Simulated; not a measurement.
# Molecular dynamics of Ti2GaC

The input (input.yaml):

```yaml
accuracy: low
crystal:
  lattice:
    - [-3.16957, -5.489856, 0.0]
    - [4.754355, -2.744928, 0.0]
    - [0.0, 0.0, 13.767243]
  atoms:
    - { symbol: Ti, position: [0.51206799, 0.3234652, 0.11319961] }
    - { symbol: Ti, position: [0.51446667, 0.62334843, 0.5641932] }
    - { symbol: Ti, position: [0.49179388, 0.6521317, 0.92479736] }
    - { symbol: Ti, position: [0.47372305, 0.312724, 0.38481226] }
    - { symbol: Ga, position: [0.46176281, 0.37640932, 0.74320112] }
    - { symbol: Ga, position: [0.51132203, 0.75755152, 0.24242053] }
    - { symbol: C, position: [0.78546798, 0.47528896, 0.47781012] }
    - { symbol: C, position: [0.74558322, 0.45461863, 0.00593342] }
    - { symbol: Ti, position: [0.24459337, 0.80519521, 0.08225696] }
    - { symbol: Ti, position: [0.28880985, 0.13285052, 0.55606038] }
    - { symbol: Ti, position: [0.26731732, 0.16076899, 0.94472767] }
    - { symbol: Ti, position: [0.27365648, 0.84122124, 0.41297447] }
    - { symbol: Ga, position: [0.29921477, 0.93608778, 0.77460927] }
    - { symbol: Ga, position: [0.16717177, 0.08362115, 0.22561117] }
    - { symbol: C, position: [0.54157409, -0.02503123, 0.49923543] }
    - { symbol: C, position: [0.53598177, -0.0245703, 0.0155792] }
    - { symbol: Ti, position: [0.00309904, 0.35010597, 0.11163825] }
    - { symbol: Ti, position: [-0.01751277, 0.66762684, 0.56748265] }
    - { symbol: Ti, position: [0.00016421, 0.62339632, 0.93422716] }
    - { symbol: Ti, position: [0.02605012, 0.31496119, 0.40161544] }
    - { symbol: Ga, position: [-0.00330498, 0.28895097, 0.76296434] }
    - { symbol: Ga, position: [0.06212539, 0.65094991, 0.27084239] }
    - { symbol: C, position: [0.24167565, 0.55087373, 0.50016642] }
    - { symbol: C, position: [0.21241876, 0.4712969, 0.00692621] }
    - { symbol: Ti, position: [0.77941659, 0.87651121, 0.11916145] }
    - { symbol: Ti, position: [0.76950313, 0.17035955, 0.56158794] }
    - { symbol: Ti, position: [0.76511559, 0.07504648, 0.90728756] }
    - { symbol: Ti, position: [0.76266175, 0.83556978, 0.40343487] }
    - { symbol: Ga, position: [0.64083467, 0.8392322, 0.7121799] }
    - { symbol: Ga, position: [0.73827015, 0.23955229, 0.27428941] }
    - { symbol: C, position: [0.01410014, 0.00992757, 0.50301353] }
    - { symbol: C, position: [0.01748027, 0.02249706, -0.00216393] }
basis:
  ecutwfc: 420.0
kpoints:
  mp_grid: { grid: [2, 2, 1] }
hamiltonian:
  xc: pbe
  dispersion: d3bj
scf:
  occupations: { method: fermi_dirac, width: 0.36 }
  lower_state_search: "off"
md:
  timestep: 1.12
  n_steps: 150
  ensemble: nvt_langevin
  temperature: 2520.0
  initial_velocities: maxwell_boltzmann
  seed: 899940
  friction: 0.005
```

Launched with:

```bash
$ dft run input.yaml --threads 2 --pin off --max-ram 5120MiB --backend cpu --events-out ev --progress --plain --runs-dir out
```

It goes on from the last frame of an earlier run, with new velocities.

Output, in part (step lines):

```
md step     0: t =     0.00 fs  T =  2441.2 K  F+E_penalty+E_count = -72294.55673215 eV  E_kin = 10.097791 eV  (10 SCF iters)
[... lines left out ...]
```

The steps, from the saved trajectory:

```tsv
time (fs)	T (K)	potential energy less start (eV)
0.0	2441	0.000
5.6	2606	-1.002
11.2	2671	-1.592
16.8	2715	-1.779
22.4	2744	-1.802
28.0	2711	-1.489
33.6	2431	-0.871
39.2	2420	-0.576
44.8	2670	-1.234
50.4	2867	-1.793
56.0	2831	-1.145
61.6	2996	-0.212
67.2	3088	-0.072
72.8	2739	0.345
78.4	2801	1.080
84.0	2906	0.816
89.6	2989	0.323
95.2	2762	0.887
100.8	2504	2.139
106.4	2231	2.137
112.0	2832	0.695
117.6	3149	-0.686
123.2	3180	-1.036
128.8	3204	-0.663
134.4	2948	0.193
140.0	2883	0.802
145.6	3143	0.288
151.2	3397	-0.793
156.8	3319	-0.544
162.4	2756	1.139
168.0	2492	1.741
```

All steps were run. The mean temperature of the second half is 17 % above the set value. A run of 0.17 ps of so small a system gives no equilibrium averages. Limits of this set-up: coarse k mesh, low accuracy level.

Mean squared displacements from the first frame to the last, about the centre of mass: Ti 0.24 Å², Ga 0.62 Å², C 0.22 Å².

Last frame:

```xyz
32
Lattice="-3.1696 -5.4899 0.0000 4.7544 -2.7449 0.0000 0.0000 0.0000 13.7672" Properties=species:S:1:pos:R:3
Ti 0.498 -3.957 1.283
Ti 1.813 -3.954 8.099
Ti 1.786 -4.321 12.550
Ti 0.516 -3.123 5.814
Ga 0.657 -3.259 10.149
Ga 1.804 -4.439 3.781
C 0.304 -5.201 6.382
C 0.617 -5.316 -0.138
Ti 3.529 -3.643 1.024
Ti 0.367 -1.607 8.055
Ti 0.256 -1.605 12.785
Ti 3.573 -3.247 5.521
Ga 3.878 -3.652 10.526
Ga 0.041 -1.750 3.435
C -0.952 -2.184 6.726
C -1.113 -2.729 0.070
Ti 2.285 -0.643 0.851
Ti 3.600 -1.408 7.947
Ti 3.019 -1.720 12.429
Ti 2.006 -0.689 5.807
Ga 2.348 -0.288 9.885
Ga 2.974 -2.027 2.791
C 1.841 -2.185 6.798
C 2.146 -2.605 0.019
Ti 2.167 -6.553 0.985
Ti -1.255 -4.205 8.025
Ti -1.024 -4.450 12.621
Ti 2.060 -6.151 5.692
Ga 1.953 -6.789 9.995
Ga -1.245 -4.690 3.423
C 0.282 0.297 7.016
C 0.462 -0.115 0.175
```

Run time: 32 min on 2 threads of Arm Neoverse V2, on a shared host, peak memory 1.7 GiB.
